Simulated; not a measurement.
# BN: an axial (c/a) deformation path

This session takes BN and sets out to look for other minima along an axial (c/a) path.

Method: DFT PBE, scalar-relativistic, plane waves, PAW.

1 further run of the same task is left out (set aside as unsound or not needed). Runs told in other sessions of the task aren't counted.

## 1. Starting point

It takes space group P6_3mc (No. 186, hexagonal). Conventional cell: a = 2.555 Å, b = 2.555 Å, c = 4.225 Å, α = 90.00°, β = 90.00°, γ = 120.00°. Around B (site symmetry 3m) lie 4 N at 1.57 to 1.58 Å. N (site symmetry 3m) is surrounded by 4 B at 1.57 to 1.58 Å.

Structure file:

```xyz
4
Lattice="2.5546 0.0000 0.0000 -1.2773 2.2123 0.0000 0.0000 0.0000 4.2245" Properties=species:S:1:pos:R:3 pbc="T T T"
B     1.2773    0.7374    4.2237
B     0.0000    1.4749    2.1114
N     1.2773    0.7374    2.6411
N     0.0000    1.4749    0.5289
```

It goes back to an entry of the Materials Project, which need not be the stable form.

It is the result of an earlier relaxation at this level (volume 5.97 Å³/atom; gap on the mesh: 5.23 eV).

## 2. Zero of the scan

File input.yaml:

```yaml
crystal:
  lattice:
    - [2.5545800962, 0.0, 0.0]
    - [-1.2772900481, 2.2123312593, 0.0]
    - [0.0, 0.0, 4.2245145363]
  atoms:
    - { symbol: B, position: [0.6666666667, 0.3333333333, 0.9998058548] }
    - { symbol: B, position: [0.3333333333, 0.6666666667, 0.4998058548] }
    - { symbol: "N", position: [0.6666666667, 0.3333333333, 0.6251941452] }
    - { symbol: "N", position: [0.3333333333, 0.6666666667, 0.1251941452] }
basis:
  ecutwfc: 420
kpoints:
  mp_grid: { grid: [12, 12, 6] }
hamiltonian:
  xc: pbe
scf:
  occupations: { method: gaussian, width: 0.05 }
output:
  forces: true
  stress: true
  eigenvalues: true
  write_density: true
  write_potential: true
  elf: true
  volumetric_format: npy
```

On the command line:

```console
$ dft run input.yaml --threads 1 --pin off --max-ram 2560MiB --backend cpu --events-out ev --progress --plain --runs-dir out
```

Log:

```text
Warning: RAYON_NUM_THREADS=1 ignored (pool sized by the plan → 1); use --threads N
Engine: dft, aarch64-unknown-linux-gnu
Pseudopotentials: kind: paw
Pseudopotential: B, paw, valence charge 3, recommended cutoff 420 eV (normal), B.paw
Pseudopotential: N, paw, valence charge 5, recommended cutoff 420 eV (normal), N.paw
Functional definition: PBE
  parameter kappa = 0.804
  parameter beta = 0.06672455060314922
  exchange = pbe_x(kappa = kappa, mu = beta*pi^2/3)
  correlation = pbe_c(beta = beta)
Crystal: 4 atoms, lattice volume = 23.875 Å³
Basis set: ecut = 420 eV, 465 PW (Γ), exchange–correlation on 36×36×60 points (8 copies of the dense FFT grid, shifted against one another)
Bands: 12, of which v1, the nominal top of the filled ones, is band 8 counted from 1 (7 counted from 0)
Symmetry: 12 space group operations
Space group: P63mc (ITA 186), of the structure as read, at distance tolerance 2.9e-5 Å
k-points: 76 of 864 (time reversal used)
Non-local potential: B, projectors of the file, l = 0: 2, l = 1: 2, l = 2: 1
Non-local potential: N, projectors of the file, l = 0: 2, l = 1: 2, l = 2: 1
PAW form: soft (Blöchl's): semilocal exchange-correlation on the pseudo side does not see the compensation charge
PAW one-centre angular grid: B, 110 points (default); XC on 64 Gauss nodes
PAW one-centre angular grid: N, 110 points (default); XC on 64 Gauss nodes
Initial density: superposition of atomic densities (neutral atoms: chi_scale 0, normalization atom), corrected by the library's trained network
Initial wavefunctions: pseudopotential atomic-orbital guess
Functional: x = pbe(κ = 0.804, μ = 0.2195149727645171), c = pbe(β = 0.06672455060314922)
SCF iter   1: F=—  HF=-1084.482600 eV  |F-HF|=—  |Δ(HF+E_count)|=         —  Δρ=2.70e-3  dr2=9.00e-4  ethr=1.77e-3  ⟨swp⟩=5.3  Hψ=4842  notcnv=0
preconditioner: auto → none  [insulator: Δε(μ)=5.212 eV  Ē_g=17.517 eV  σ=0.050 eV  W_gap=1.00  n_scr=2 (ndim 8)  ℏωp=30.4 eV  f_vac=0.000  D(μ)=0.00/eV (n_scr^D=0)  ε∞_Penn≈4.0]
SCF iter   2: F=—  HF=-1084.482749 eV  |F-HF|=—  |Δ(HF+E_count)|=   1.49e-4  Δρ=9.67e-4  dr2=1.09e-4  ethr=5.62e-6  ⟨swp⟩=2.3  Hψ=2095  notcnv=0
SCF iter   3: F=—  HF=-1084.482853 eV  |F-HF|=—  |Δ(HF+E_count)|=   1.04e-4  Δρ=4.76e-4  dr2=1.61e-5  ethr=6.83e-7  ⟨swp⟩=2.9  Hψ=1621  notcnv=0
SCF iter   4: F=—  HF=-1084.482903 eV  |F-HF|=—  |Δ(HF+E_count)|=   4.97e-5  Δρ=9.60e-5  dr2=6.95e-7  ethr=1.01e-7  ⟨swp⟩=2.5  Hψ=1516  notcnv=0
iter 5 did not close the SCF: its close was put off for the readings that it lacked (scf_convergence_deferred on its scf_iter line)
SCF iter   5: F=-1084.482906 eV  HF=-1084.482906 eV  |F-HF|=3.09e-8  |Δ(HF+E_count)|=   2.35e-6  Δρ=1.12e-5  dr2=9.33e-9  ethr=4.35e-9  ⟨swp⟩=2.1  Hψ=1496  notcnv=0
SCF iter   6: F=-1084.482906 eV  HF=-1084.482906 eV  |F-HF|=1.88e-10  |Δ(HF+E_count)|=   3.38e-8  Δρ=9.37e-7  dr2=8.34e-11  ethr=5.83e-11  ⟨swp⟩=4.9  Hψ=4790  notcnv=0
SCF 1 converged in 6 iterations: F = -1084.482906 eV  dr2 = 8.34e-11
SCF converged after 6 iterations
Free energy (F): -1084.482906 eV
Harris-Foulkes:  -1084.482906 eV  (|F-HF|=1.88e-10)
Internal energy: -1084.482906 eV  (E = F + TS)
E sigma→0 (E₀):  -1084.482906 eV
Fermi energy:    13.778386 eV
--- Per-component energies (eV) ---
  E_band       = 51.044060
  E_kinetic    = 370.148815
  E_local      = -354.559709  (includes V_loc(G=0)·N_el)
  E_nonlocal   = 113.041661
  E_hartree    = 99.655004
  E_xc         = -186.645149
  E_vxc        = -232.137349  (∫ρ·V_xc dr)
  E_paw        = -412.786734  (= ΣΔE_a)
  E_vpaw       = -44.759583  (= ΣTr[D̂ρ^β])
  E_aug_tail   = 0.000203  (compensation charges beyond the density's cutoff)
  E_ewald      = -713.336996
  E_smearing   = -0.000000  (= −TS)
  E_closure    = -0.000000  (closes the sum)
  Σ components = -1084.482906   (vs F -1084.482906, Δ=0.00e0)
--- Forces (eV/Å), atoms counted from 1 ---
  atom   1  B     -0.00000000     0.00000000     0.00090765
  atom   2  B      0.00000000    -0.00000000     0.00090765
  atom   3  N      0.00000000    -0.00000000    -0.00090868
  atom   4  N     -0.00000000     0.00000000    -0.00090868
  max |Σ_I F_I| component: 2.05e-6 eV/Å
--- Stress (GPa, compression-positive) ---
       -0.024286       0.000000      -0.000000
       -0.000000      -0.024286      -0.000000
       -0.000000      -0.000000       0.007636
  P = ⅓ Tr σ = -0.0136 GPa (-0.136 kbar)
--- Band table (eV; the first three rows and the last of 76) ---
  k-point 0: bands = ["-9.1216", "-5.0122", "0.3462", "9.0624", "9.0624", "10.9045", "11.1647", "11.1647", "19.5095", "19.5095", "19.7234", "20.5620"]
  k-point 1: bands = ["-8.9567", "-5.5696", "1.1955", "9.1786", "9.1786", "10.0144", "10.9902", "10.9902", "19.7074", "19.7074", "20.0907", "20.5617"]
  k-point 2: bands = ["-8.4677", "-6.6488", "3.1294", "7.9454", "9.5104", "9.5104", "10.5455", "10.5455", "20.2564", "20.2564", "20.4828", "20.5645"]
  k-point 75: bands = ["-3.7330", "-3.7330", "2.3960", "2.3960", "3.5218", "3.5218", "8.1657", "8.1657", "20.4225", "20.4225", "21.3258", "21.3258"]
```

Run time: 3.5 s. Hardware: 1 thread of Arm Neoverse V1, shared host; peak memory 0.28 GiB.

Density in a lattice plane of the grid's cell (edges 2.55 and 4.22 Å, at 0.333 of the third edge), which holds B and N.

Values in e/Å³, 12 rows by 8 columns:
```
0.35 0.27 0.28 0.41 0.62 0.72 0.70 0.55
0.26 0.15 0.17 0.34 0.74 1.15 1.03 0.58
0.37 0.19 0.22 0.53 1.36 2.30 2.03 1.02
0.66 0.34 0.40 0.94 2.45 3.58 3.36 1.87
0.84 0.49 0.55 1.14 2.63 3.57 3.43 2.07
0.64 0.46 0.49 0.77 1.33 1.87 1.72 1.10
0.35 0.32 0.33 0.37 0.44 0.51 0.49 0.41
0.26 0.31 0.31 0.24 0.19 0.17 0.17 0.20
0.37 0.48 0.47 0.35 0.24 0.19 0.20 0.26
0.66 0.81 0.80 0.63 0.49 0.42 0.43 0.51
0.84 0.92 0.92 0.85 0.78 0.60 0.65 0.79
0.64 0.59 0.60 0.69 0.69 0.34 0.47 0.72
```
Columns run along the first of these edges and rows up along the second, over one cell in 8 and 12 even steps from the bottom left corner. Atoms in the plane (fractional): B at (0.67, 1.00), N at (0.67, 0.63).

ELF in the same plane.

Ten even steps from ' ' (0.02) to '@' (0.91):
```
++============::      ..::==
::::....::::--============--
..      ..::==##%%@@@@%%**==
::      ..--**%%@@@@@@@@##++
==..  ..::++##%%@@@@@@%%%%**
**--..::==**####**++++##%%##
##==::--++##%%**--..::==##%%
%%++--==**%%%%##==..::++%%@@
%%**--==**%%@@%%**++++##@@@@
##++----++##%%%%%%####%%%%%%
++--::::==++**####****##****
::::::::::::----------------
..::----::........      ....
::--====--::..            ..
==++++++==--::....    ....::
**********++==--::::::::--++
############**++--::::--++**
%%%%####%%%%##++--....--**%%
%%%%####%%%%##==..    ::++%%
####****####++--        ==**
```
Columns run along the first of these edges and rows up along the second, over one cell in 14 and 20 even steps from the bottom left corner. Atoms in the plane (fractional): B at (0.67, 1.00), N at (0.67, 0.63).

Both are smooth fields of the valence electrons: close to the nuclei they are not physical.

Outside the cores ELF peaks at 0.92 on the B–N line, 0.8 Å from B.

Reference values: F = -1084.4829 eV; pressure -0.01 GPa; largest force 0.001 eV/Å; gap on the mesh 5.23 eV.

## 3. The scan: an axial (c/a) deformation path

At fixed volume and fractional coordinates, lengths along (0.000, 0.000, 1.000) are scaled against those across it; ρ is that ratio over its starting value.

## 4. Point ρ = 0.850

Edit input.yaml of step 2 so:

```diff
@@ -2,5 +2,5 @@
   lattice:
-    - [2.5545800962, 0.0, 0.0]
-    - [-1.2772900481, 2.2123312593, 0.0]
-    - [0.0, 0.0, 4.2245145363]
+    - [2.6967863968, 0.0, 0.0]
+    - [-1.3483931984, 2.3354855282, 0.0]
+    - [0.0, 0.0, 3.7907291883]
   atoms:
```

On the command line:

```console
$ dft run input.yaml --threads 1 --pin off --max-ram 2560MiB --backend cpu --events-out ev --progress --plain --runs-dir out
```

Log:

```text
Warning: RAYON_NUM_THREADS=1 ignored (pool sized by the plan → 1); use --threads N
Engine: dft, aarch64-unknown-linux-gnu
Pseudopotentials: kind: paw
Pseudopotential: B, paw, valence charge 3, recommended cutoff 420 eV (normal), B.paw
Pseudopotential: N, paw, valence charge 5, recommended cutoff 420 eV (normal), N.paw
Functional definition: PBE
  parameter kappa = 0.804
  parameter beta = 0.06672455060314922
  exchange = pbe_x(kappa = kappa, mu = beta*pi^2/3)
  correlation = pbe_c(beta = beta)
Crystal: 4 atoms, lattice volume = 23.875 Å³
Basis set: ecut = 420 eV, 475 PW (Γ), exchange–correlation on 40×40×54 points (8 copies of the dense FFT grid, shifted against one another)
Bands: 12, of which v1, the nominal top of the filled ones, is band 8 counted from 1 (7 counted from 0)
Symmetry: 12 space group operations
Space group: P63mc (ITA 186), of the structure as read, at distance tolerance 2.9e-5 Å
k-points: 76 of 864 (time reversal used)
Non-local potential: B, projectors of the file, l = 0: 2, l = 1: 2, l = 2: 1
Non-local potential: N, projectors of the file, l = 0: 2, l = 1: 2, l = 2: 1
PAW form: soft (Blöchl's): semilocal exchange-correlation on the pseudo side does not see the compensation charge
PAW one-centre angular grid: B, 110 points (default); XC on 64 Gauss nodes
PAW one-centre angular grid: N, 110 points (default); XC on 64 Gauss nodes
Initial density: superposition of atomic densities (neutral atoms: chi_scale 0, normalization atom), corrected by the library's trained network
Initial wavefunctions: pseudopotential atomic-orbital guess
Functional: x = pbe(κ = 0.804, μ = 0.2195149727645171), c = pbe(β = 0.06672455060314922)
SCF iter   1: F=—  HF=-1083.159366 eV  |F-HF|=—  |Δ(HF+E_count)|=         —  Δρ=4.47e-3  dr2=2.23e-3  ethr=1.77e-3  ⟨swp⟩=5.8  Hψ=4987  notcnv=0
preconditioner: auto → none  [insulator: Δε(μ)=4.921 eV  Ē_g=17.009 eV  σ=0.050 eV  W_gap=1.00  n_scr=2 (ndim 8)  ℏωp=30.4 eV  f_vac=0.000  D(μ)=0.00/eV (n_scr^D=0)  ε∞_Penn≈4.2]
SCF iter   2: F=—  HF=-1083.159658 eV  |F-HF|=—  |Δ(HF+E_count)|=   2.93e-4  Δρ=2.00e-3  dr2=3.48e-4  ethr=1.39e-5  ⟨swp⟩=2.7  Hψ=2141  notcnv=0
SCF iter   3: F=—  HF=-1083.159902 eV  |F-HF|=—  |Δ(HF+E_count)|=   2.43e-4  Δρ=7.67e-4  dr2=9.09e-5  ethr=2.17e-6  ⟨swp⟩=2.2  Hψ=1465  notcnv=0
SCF iter   4: F=—  HF=-1083.159906 eV  |F-HF|=—  |Δ(HF+E_count)|=   4.21e-6  Δρ=1.12e-4  dr2=1.00e-6  ethr=5.68e-7  ⟨swp⟩=2.2  Hψ=1483  notcnv=0
iter 5 did not close the SCF: its close was put off for the readings that it lacked (scf_convergence_deferred on its scf_iter line)
SCF iter   5: F=-1083.159907 eV  HF=-1083.159907 eV  |F-HF|=6.45e-9  |Δ(HF+E_count)|=   1.58e-6  Δρ=1.77e-5  dr2=3.24e-8  ethr=6.26e-9  ⟨swp⟩=2.4  Hψ=1478  notcnv=0
SCF iter   6: F=-1083.159907 eV  HF=-1083.159907 eV  |F-HF|=5.45e-10  |Δ(HF+E_count)|=   3.58e-9  Δρ=3.20e-6  dr2=6.93e-10  ethr=2.02e-10  ⟨swp⟩=5.1  Hψ=5040  notcnv=0
SCF 1 converged in 6 iterations: F = -1083.159907 eV  dr2 = 6.93e-10
SCF converged after 6 iterations
Free energy (F): -1083.159907 eV
Harris-Foulkes:  -1083.159907 eV  (|F-HF|=5.45e-10)
Internal energy: -1083.159907 eV  (E = F + TS)
E sigma→0 (E₀):  -1083.159907 eV
Fermi energy:    13.669898 eV
--- Per-component energies (eV) ---
  E_band       = 51.629817
  E_kinetic    = 372.831495
  E_local      = -366.516874  (includes V_loc(G=0)·N_el)
  E_nonlocal   = 114.043311
  E_hartree    = 104.548503
  E_xc         = -187.039663
  E_vxc        = -232.635308  (∫ρ·V_xc dr)
  E_paw        = -413.156007  (= ΣΔE_a)
  E_vpaw       = -45.190101  (= ΣTr[D̂ρ^β])
  E_aug_tail   = 0.000193  (compensation charges beyond the density's cutoff)
  E_ewald      = -707.870867
  E_smearing   = -0.000000  (= −TS)
  E_closure    = -0.000000  (closes the sum)
  Σ components = -1083.159907   (vs F -1083.159907, Δ=0.00e0)
--- Forces (eV/Å), atoms counted from 1 ---
  atom   1  B      0.00000000     0.00000000     1.59051414
  atom   2  B     -0.00000000    -0.00000000     1.59051414
  atom   3  N      0.00000000    -0.00000000    -1.59050160
  atom   4  N     -0.00000000     0.00000000    -1.59050160
  max |Σ_I F_I| component: 2.51e-5 eV/Å
--- Stress (GPa, compression-positive) ---
      -41.389427       0.000000       0.000000
        0.000000     -41.389427      -0.000000
        0.000000       0.000000     127.296752
  P = ⅓ Tr σ = 14.8393 GPa (148.393 kbar)
--- Band table (eV; the first three rows and the last of 76) ---
  k-point 0: bands = ["-9.2069", "-3.7390", "0.9229", "7.7367", "7.7367", "10.6656", "11.2149", "11.2149", "17.4444", "18.0642", "18.0642", "20.0476"]
  k-point 1: bands = ["-9.0008", "-4.5896", "2.0544", "7.9176", "7.9176", "10.2019", "10.9047", "10.9047", "17.5314", "18.2950", "18.2950", "19.8386"]
  k-point 2: bands = ["-8.3884", "-6.0634", "4.3118", "8.4402", "8.4402", "8.8331", "10.1368", "10.1368", "17.8191", "18.9657", "18.9657", "19.1627"]
  k-point 75: bands = ["-4.2156", "-4.2156", "1.8890", "1.8890", "3.8303", "3.8303", "9.1684", "9.1684", "22.4031", "22.4031", "22.7227", "22.7227"]
```

Run time: 3.6 s. Hardware: 1 thread of Arm Neoverse V1, shared host; peak memory 0.28 GiB.

Density in a lattice plane of the grid's cell (edges 2.70 and 3.79 Å, at 0.333 of the third edge), which holds B and N.

Ten even steps from ' ' (0.15 e/Å³) to '@' (3.71 e/Å³):
```
                ..................  
                ....::::::::::....  
                ....::------::....  
                ..::--==++++--::..  
              ..::--++######++--::..
            ....--++##@@@@@@##++--..
..          ..::==**%%@@@@@@%%**==::
....        ..::==**%%@@@@@@%%**==::
....      ....::--++##%%%%%%##++--::
..          ....::--==++**++==--::..
              ......::::--::::......
                    ..........      
                                    
                                    
                                    
  ............                      
......................      ........
....................................
......................      ........
......................      ........
```
Columns run along the first of these edges and rows up along the second, over one cell in 18 and 20 even steps from the bottom left corner. Atoms in the plane (fractional): B at (0.67, 1.00), N at (0.67, 0.63).

ELF in the same plane.

Values, 12 rows by 8 columns:
```
0.30 0.28 0.29 0.33 0.35 0.37 0.36 0.34
0.18 0.07 0.09 0.30 0.73 0.92 0.88 0.59
0.37 0.11 0.16 0.50 0.78 0.82 0.81 0.71
0.62 0.27 0.37 0.70 0.69 0.26 0.38 0.73
0.75 0.39 0.50 0.81 0.75 0.25 0.40 0.81
0.63 0.31 0.40 0.72 0.81 0.69 0.73 0.79
0.29 0.22 0.24 0.35 0.53 0.61 0.59 0.47
0.19 0.33 0.30 0.16 0.12 0.14 0.13 0.12
0.36 0.50 0.47 0.32 0.18 0.12 0.13 0.20
0.63 0.63 0.63 0.61 0.48 0.27 0.31 0.53
0.74 0.70 0.71 0.73 0.52 0.12 0.19 0.63
0.65 0.63 0.64 0.62 0.28 0.01 0.04 0.42
```
Columns run along the first of these edges and rows up along the second, over one cell in 8 and 12 even steps from the bottom left corner. Atoms in the plane (fractional): B at (0.67, 1.00), N at (0.67, 0.63).

Both are smooth fields of the valence electrons: close to the nuclei they are not physical.

Maxima of ELF outside the ion cores: 0.94 on the B–N line, 0.6 Å from B; 0.92 on the N–B line, 0.8 Å from N.

## 5. ρ = 1.200

Edit input.yaml of step 4 so:

```diff
@@ -2,5 +2,5 @@
   lattice:
-    - [2.6967863968, 0.0, 0.0]
-    - [-1.3483931984, 2.3354855282, 0.0]
-    - [0.0, 0.0, 3.7907291883]
+    - [2.4039519092, 0.0, 0.0]
+    - [-1.2019759546, 2.0818834228, 0.0]
+    - [0.0, 0.0, 4.7705044598]
   atoms:
@@ -22,5 +22 @@
   eigenvalues: true
-  write_density: true
-  write_potential: true
-  elf: true
-  volumetric_format: npy
```

On the command line:

```console
$ dft run input.yaml --threads 1 --pin off --max-ram 2560MiB --backend cpu --events-out ev --progress --plain --runs-dir out
```

Log (excerpt; [...] marks lines left out):

```text
Warning: RAYON_NUM_THREADS=1 ignored (pool sized by the plan → 1); use --threads N
[...]
Pseudopotentials: kind: paw
Pseudopotential: B, paw, valence charge 3, recommended cutoff 420 eV (normal), B.paw
Pseudopotential: N, paw, valence charge 5, recommended cutoff 420 eV (normal), N.paw
Functional definition: PBE
[...]
Crystal: 4 atoms, lattice volume = 23.875 Å³
Basis set: ecut = 420 eV, 453 PW (Γ), exchange–correlation on 36×36×64 points (8 copies of the dense FFT grid, shifted against one another)
Bands: 12, of which v1, the nominal top of the filled ones, is band 8 counted from 1 (7 counted from 0)
Symmetry: 12 space group operations
Space group: P63mc (ITA 186), of the structure as read, at distance tolerance 2.9e-5 Å
k-points: 76 of 864 (time reversal used)
[...]
SCF iter   1: F=—  HF=-1083.024253 eV  |F-HF|=—  |Δ(HF+E_count)|=         —  Δρ=3.96e-3  dr2=1.69e-3  ethr=1.77e-3  ⟨swp⟩=5.2  Hψ=4831  notcnv=0
[...]
SCF iter   6: F=-1083.025651 eV  HF=-1083.025651 eV  |F-HF|=2.89e-11  |Δ(HF+E_count)|=   2.03e-9  Δρ=4.18e-7  dr2=1.60e-11  ethr=4.07e-12  ⟨swp⟩=1.0  Hψ=2711  notcnv=0
[...]
SCF converged after 6 iterations
Free energy (F): -1083.025651 eV
[...]
E sigma→0 (E₀):  -1083.025651 eV
Fermi energy:    12.957084 eV
[...]
--- Forces (eV/Å), atoms counted from 1 ---
  atom   1  B      0.00000000    -0.00000000     1.20775154
  atom   2  B      0.00000000     0.00000000     1.20775154
  atom   3  N     -0.00000000     0.00000000    -1.20774746
  atom   4  N     -0.00000000    -0.00000000    -1.20774746
[...]
--- Stress (GPa, compression-positive) ---
       66.463080      -0.000000      -0.000000
       -0.000000      66.463080       0.000000
       -0.000000      -0.000000     -89.471878
  P = ⅓ Tr σ = 14.4848 GPa (144.848 kbar)
--- Band table (eV; the first three rows and the last of 76) ---
  k-point 0: bands = ["-9.2529", "-6.6433", "0.1032", "9.7965", "10.5688", "10.5688", "11.6014", "11.6014", "14.3121", "21.4051", "21.4051", "23.5083"]
[...]
```

It took 2.7 s on 1 thread of Arm Neoverse V1, shared host; peak memory 0.27 GiB.

## 6. At ρ = 0.920

Edit input.yaml of step 5 so:

```diff
@@ -2,5 +2,5 @@
   lattice:
-    - [2.4039519092, 0.0, 0.0]
-    - [-1.2019759546, 2.0818834228, 0.0]
-    - [0.0, 0.0, 4.7705044598]
+    - [2.6265776732, 0.0, 0.0]
+    - [-1.3132888366, 2.27468299, 0.0]
+    - [0.0, 0.0, 3.9960909159]
   atoms:
```

On the command line:

```console
$ dft run input.yaml --threads 1 --pin off --max-ram 2560MiB --backend cpu --events-out ev --progress --plain --runs-dir out
```

Log (excerpt; [...] marks lines left out):

```text
Warning: RAYON_NUM_THREADS=1 ignored (pool sized by the plan → 1); use --threads N
[...]
Pseudopotentials: kind: paw
Pseudopotential: B, paw, valence charge 3, recommended cutoff 420 eV (normal), B.paw
Pseudopotential: N, paw, valence charge 5, recommended cutoff 420 eV (normal), N.paw
Functional definition: PBE
[...]
Crystal: 4 atoms, lattice volume = 23.875 Å³
Basis set: ecut = 420 eV, 475 PW (Γ), exchange–correlation on 36×36×54 points (8 copies of the dense FFT grid, shifted against one another)
Bands: 12, of which v1, the nominal top of the filled ones, is band 8 counted from 1 (7 counted from 0)
Symmetry: 12 space group operations
Space group: P63mc (ITA 186), of the structure as read, at distance tolerance 2.9e-5 Å
k-points: 76 of 864 (time reversal used)
[...]
SCF iter   1: F=—  HF=-1084.144587 eV  |F-HF|=—  |Δ(HF+E_count)|=         —  Δρ=2.57e-3  dr2=7.18e-4  ethr=1.77e-3  ⟨swp⟩=5.4  Hψ=4886  notcnv=0
[...]
SCF iter   6: F=-1084.145006 eV  HF=-1084.145006 eV  |F-HF|=5.72e-10  |Δ(HF+E_count)|=   2.12e-8  Δρ=2.01e-6  dr2=3.71e-10  ethr=9.30e-11  ⟨swp⟩=1.7  Hψ=2858  notcnv=0
[...]
SCF converged after 6 iterations
Free energy (F): -1084.145006 eV
[...]
E sigma→0 (E₀):  -1084.145006 eV
Fermi energy:    13.895693 eV
[...]
--- Forces (eV/Å), atoms counted from 1 ---
  atom   1  B     -0.00000000     0.00000000     0.40573057
  atom   2  B      0.00000000    -0.00000000     0.40573057
  atom   3  N      0.00000000    -0.00000000    -0.40572454
  atom   4  N     -0.00000000     0.00000000    -0.40572454
[...]
--- Stress (GPa, compression-positive) ---
      -23.748387      -0.000000      -0.000000
        0.000000     -23.748387       0.000000
       -0.000000      -0.000000      59.153929
  P = ⅓ Tr σ = 3.8857 GPa (38.857 kbar)
--- Band table (eV; the first three rows and the last of 76) ---
  k-point 0: bands = ["-9.1443", "-4.3106", "0.5723", "8.3866", "8.3866", "10.9425", "11.1532", "11.1532", "18.7240", "18.7240", "18.9159", "20.7028"]
[...]
```

Wall time 2.9 s (1 thread of Arm Neoverse V1, shared host); peak memory 0.27 GiB.

(Continued in part 2 of 2.)
